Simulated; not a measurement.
# Ti: stress in a strained cell

Ti is deformed so: zz strain of +2 %. What stress and forces result, by LAPW, PAW and all-electron datasets made for the crystal?

Program: an electronic-structure code. Level of theory: DFT PBEsol, scalar-relativistic. These are calculated values, not measurements.

## 1. The starting structure

The structure is hexagonal, space group P6_3/mmc (No. 194). Conventional cell: a = 2.950 Å, b = 2.950 Å, c = 4.686 Å, α = 90.00°, β = 90.00°, γ = 120.00°. Around Ti (site symmetry -6m2) lie 12 Ti at 2.90 to 2.95 Å.

Structure file:

```
CELL_PARAMETERS angstrom
2.95000 0.00000 0.00000
-1.47500 2.55477 0.00000
0.00000 0.00000 4.68600
ATOMIC_POSITIONS crystal
Ti 0.33333 0.66667 0.25000
Ti 0.66667 0.33333 0.75000
```

Atoms are numbered in the order of the input: Ti1, Ti2.

## 2. After the deformation

Space group P6_3/mmc before, P6_3/mmc after.

## 3. All-electron LAPW

input.yaml reads:

```yaml
crystal:
  lattice:
    - [2.9499978604, 0.0, 0.0]
    - [-1.4749989302, 2.5547730882, 0.0]
    - [0.0, 0.0, 4.77972]
  atoms:
    - { symbol: Ti, position: [0.3333333333, 0.6666666667, 0.25] }
    - { symbol: Ti, position: [0.6666666667, 0.3333333333, 0.75] }
kpoints:
  mp_grid: { grid: [14, 14, 8] }
  band_path:
    path:
      - [0.0, 0.0, 0.0]
      - [0.5, 0.0, 0.0]
      - [0.3333333333, 0.3333333333, 0.0]
      - [0.0, 0.0, 0.0]
      - [0.0, 0.0, 0.5]
      - [0.5, 0.0, 0.5]
      - [0.3333333333, 0.3333333333, 0.5]
      - [0.0, 0.0, 0.5]
      - [0.5, 0.0, 0.5]
    npoints: 5
scf:
  occupations: { method: fermi_dirac, width: 0.05 }
hamiltonian:
  xc: pbesol
  pseudopotentials: { kind: all_electron, lapw: { basis_error: 0.00025 } }
output:
  forces: true
  stress: true
  eigenvalues: true
```

Started as:

```sh
$ dft run input.yaml --threads 1 --pin off --max-ram 3072MiB --backend cpu --events-out ev --progress --plain --runs-dir out
```

Output, cut to the lines that bear on the results:

```text
LAPW: plane waves up to 8.062 Å⁻¹, error target 2.5e-4 eV per atom; small_component_spin mean_spin; Ti in spheres of 1.467 Å, 12 of its electrons in bands, Dirac shells []
[...]
Pseudopotentials: kind: all_electron
Pseudopotential: Ti, LAPW, valence charge 12, Koelling and Harmon's equation, gaussian nucleus
Functional definition: PBEsol
[...]
Crystal: 2 atoms, lattice volume = 36.023 Å³
Basis set: ecut = 247.63306603549233 eV, 313 PW (Γ), exchange–correlation at level 2
Bands: 16, of which v1, the nominal top of the filled ones, is band 12 counted from 1 (11 counted from 0)
Symmetry: 24 space group operations
Space group: P63/mmc (ITA 194), of the structure as read, at distance tolerance 3.3e-5 Å
k-points: 120 of 1568
[...]
SCF iter   1: F=—  HF=-46415.501665 eV  |F-HF|=—  |Δ(HF+E_count)|=         —  Δρ=2.50e-2  dr2=1.67e-1  ethr=6.90e-4  ⟨swp⟩=2.7  Hψ=13695  notcnv=0
[...]
the basis was enlarged: its passes take 1.3 MiB over the memory plan, 1 of 1 planned eigensolver slots
[...]
SCF iter   6: F=-46415.082880 eV  HF=-46415.082880 eV  |F-HF|=3.43e-8  |Δ(HF+E_count)|=   1.28e-6  Δρ=5.58e-6  dr2=8.59e-9  ethr=5.10e-9  ⟨swp⟩=3.0  Hψ=6433  notcnv=0
[...]
NSCF: frozen V_eff on 41 k-points
SCF converged after 6 iterations
Free energy (F): -46415.082880 eV
[...]
E sigma→0 (E₀):  -46415.074097 eV
Entropy (-TS):   -0.017566 eV (-8.783 meV/atom)
Fermi energy:    13.085459 eV
[...]
--- Forces (eV/Å), atoms counted from 1 ---
  atom   1  Ti     0.00000000    -0.00000000     0.00000000
  atom   2  Ti    -0.00000000     0.00000000     0.00000000
[...]
--- Stress (GPa, compression-positive) ---
       -6.901081       0.000000       0.000000
        0.000000      -6.901081       0.000000
        0.000000       0.000000      -9.488650
  P = ⅓ Tr σ = -7.7636 GPa (-77.636 kbar)
--- Band table (eV; the first three rows and the last of 120) ---
  k-point 0: bands = ["-43.5516", "-43.4403", "-20.2064", "-19.6222", "-19.6222", "-19.5943", "-19.5406", "-19.5406", "6.9798", "10.4639", "13.5733", "13.8221", "13.8721", "13.8721", "14.3113", "14.3113"]
[...]
```

Wall time 13 s (1 thread of Intel Xeon 6975P-C (Granite Rapids), shared host); peak memory 0.46 GiB.

Read from it: pressure -7.76 GPa; no gap.

## 4. PAW on the default files

input.yaml reads:

```yaml
crystal:
  lattice:
    - [2.9499978604, 0.0, 0.0]
    - [-1.4749989302, 2.5547730882, 0.0]
    - [0.0, 0.0, 4.77972]
  atoms:
    - { symbol: Ti, position: [0.3333333333, 0.6666666667, 0.25] }
    - { symbol: Ti, position: [0.6666666667, 0.3333333333, 0.75] }
kpoints:
  mp_grid: { grid: [14, 14, 8] }
scf:
  occupations: { method: fermi_dirac, width: 0.05 }
hamiltonian:
  xc: pbesol
  pseudopotentials: { kind: paw }
output:
  forces: true
  stress: true
  eigenvalues: true
  efg: { contact_densities: true }
```

Started as:

```sh
$ dft run input.yaml --threads 1 --pin off --max-ram 3072MiB --backend cpu --events-out ev --progress --plain --runs-dir out
```

Output, cut to the lines that bear on the results:

```text
[...]
Pseudopotentials: kind: paw
Pseudopotential: Ti, paw, valence charge 12, recommended cutoff 420 eV (normal)
[... 1 set-up line as earlier in the session ...]
[...]
Crystal: 2 atoms, lattice volume = 36.023 Å³
Basis set: ecut = 420 eV, 699 PW (Γ), exchange–correlation on 40×40×64 points (8 copies of the dense FFT grid, shifted against one another)
Bands: 16, of which v1, the nominal top of the filled ones, is band 12 counted from 1 (11 counted from 0)
[... 2 set-up lines as earlier in the session ...]
k-points: 120 of 1568
[...]
SCF iter   1: F=—  HF=-4947.736876 eV  |F-HF|=—  |Δ(HF+E_count)|=         —  Δρ=8.02e-3  dr2=1.75e-2  ethr=1.77e-3  ⟨swp⟩=4.1  Hψ=7809  notcnv=0
[...]
  atom   1  Ti     0.00000000    -0.00000000     0.00000000
  atom   2  Ti     0.00000000     0.00000000     0.00000000
[...]
--- Stress (GPa, compression-positive) ---
       -6.890536       0.000000       0.000000
        0.000000      -6.890536       0.000000
        0.000000       0.000000      -9.478301
  P = ⅓ Tr σ = -7.7531 GPa (-77.531 kbar)
--- PAW observables at the nuclei: V_zz in 10²¹ V/m², potentials from the cell's mean, atoms counted from 1 ---
  atom   1  Ti V_zz =    +1.400103   η = 0.0000   by run symmetry: allowed
            electrostatic potential = -2530.287946 V   contact ρ = 56644.786953 e/Å³
  atom   2  Ti V_zz =    +1.400103   η = 0.0000   by run symmetry: allowed
            electrostatic potential = -2530.287946 V   contact ρ = 56644.786953 e/Å³
--- Band table (eV; the first three rows and the last of 120) ---
  k-point 0: bands = ["-43.9500", "-43.8387", "-20.6047", "-20.0190", "-20.0190", "-19.9924", "-19.9373", "-19.9373", "6.5814", "10.0659", "13.1742", "13.4233", "13.4740", "13.4740", "13.9133", "13.9133"]
[...]
```

Wall time 2.5 s (1 thread of Intel Xeon 6975P-C (Granite Rapids), shared host); peak memory 0.42 GiB.

This run gives: pressure -7.75 GPa; no gap; Vzz Ti1 1.40 (η = 0.00) (10²¹ V/m²).

## 5. All-electron PAW on datasets made for the crystal

Changes to input.yaml since step 4:

```diff
@@ -14,3 +14,3 @@
   xc: pbesol
-  pseudopotentials: { kind: paw }
+  pseudopotentials: { kind: all_electron, datasets: crystal }
 output:
```

Started as:

```sh
$ dft run input.yaml --threads 1 --pin off --max-ram 3072MiB --backend cpu --events-out ev --progress --plain --runs-dir out
```

Output, cut to the lines that bear on the results:

```text
[...]
band count auto-derived: 13 (N_el = 8.0; filled up to band 4; 8 by the electrons, moments and atoms)
[...]
[... 1 set-up line as earlier in the session ...]
Pseudopotential: Ti, paw, valence charge 12, recommended cutoff 260 eV (normal), Koelling and Harmon's equation, gaussian nucleus
[... 1 set-up line as earlier in the session ...]
[...]
Crystal: 2 atoms, lattice volume = 36.023 Å³
Basis set: ecut = 260 eV, 325 PW (Γ), exchange–correlation on 32×32×54 points (8 copies of the dense FFT grid, shifted against one another)
Bands: 13, of which v1, the nominal top of the filled ones, is band 4 counted from 1 (3 counted from 0)
[... 2 set-up lines as earlier in the session ...]
k-points: 120 of 1568
[...]
  atom   1  Ti     0.00000000    -0.00000000     0.00000000
  atom   2  Ti     0.00000000     0.00000000     0.00000000
[...]
--- Stress (GPa, compression-positive) ---
       -6.900921       0.000000       0.000000
        0.000000      -6.900921       0.000000
        0.000000       0.000000      -9.487875
  P = ⅓ Tr σ = -7.7632 GPa (-77.632 kbar)
  It holds what live shells' own plane waves past their cutoff add
--- PAW observables at the nuclei: V_zz in 10²¹ V/m², potentials from the cell's mean, atoms counted from 1 ---
  atom   1  Ti V_zz =    +1.392883   η = 0.0000   by run symmetry: allowed
            electrostatic potential = -2528.851089 V   contact ρ = 56691.705081 e/Å³
  atom   2  Ti V_zz =    +1.392883   η = 0.0000   by run symmetry: allowed
            electrostatic potential = -2528.851089 V   contact ρ = 56691.705081 e/Å³
--- Band table (eV; the first three rows and the last of 120) ---
  k-point 0: bands = ["6.9798", "10.4638", "13.5734", "13.8221", "13.8720", "13.8720", "14.3112", "14.3112", "14.7589", "14.7589", "16.1320"]
[...]
```

It took 6 s on 1 thread of Intel Xeon 6975P-C (Granite Rapids), shared host; peak memory 0.47 GiB.

Read from it: pressure -7.76 GPa; no gap; Vzz Ti1 1.39 (η = 0.00) (10²¹ V/m²).

## 6. Stress and forces compared

Stress (GPa, compression positive):

| method | xx | yy | zz | yz | xz | xy |
| --- | --- | --- | --- | --- | --- | --- |
| LAPW | -6.90 | -6.90 | -9.49 | 0.00 | 0.00 | 0.00 |
| PAW | -6.89 | -6.89 | -9.48 | 0.00 | 0.00 | 0.00 |
| crystal datasets | -6.90 | -6.90 | -9.49 | 0.00 | 0.00 | 0.00 |

| method | pressure (GPa) | Vzz Ti1 (10²¹ V/m²) | SCF cycles, all passes |
| --- | --- | --- | --- |
| LAPW | -7.76 | – | 6 |
| PAW | -7.75 | 1.40 | 6 |
| crystal datasets | -7.76 | 1.39 | 7 |

## 7. Outcome

| quantity | value |
| --- | --- |
| pressure | LAPW -7.76, PAW -7.75, crystal datasets -7.76 GPa |
| largest shear or deviatoric stress (LAPW) | 1.73 GPa |

What this shows: The largest part of the stress beyond the pressure is 1.73 GPa in size, in the zz component; the atoms are carried along and not relaxed. No run of the undeformed cell stands beside it, so the pressure holds what the given cell had before the change. PAW: stress within 0.01 GPa of LAPW. Crystal datasets: stress within 0.01 GPa of LAPW.
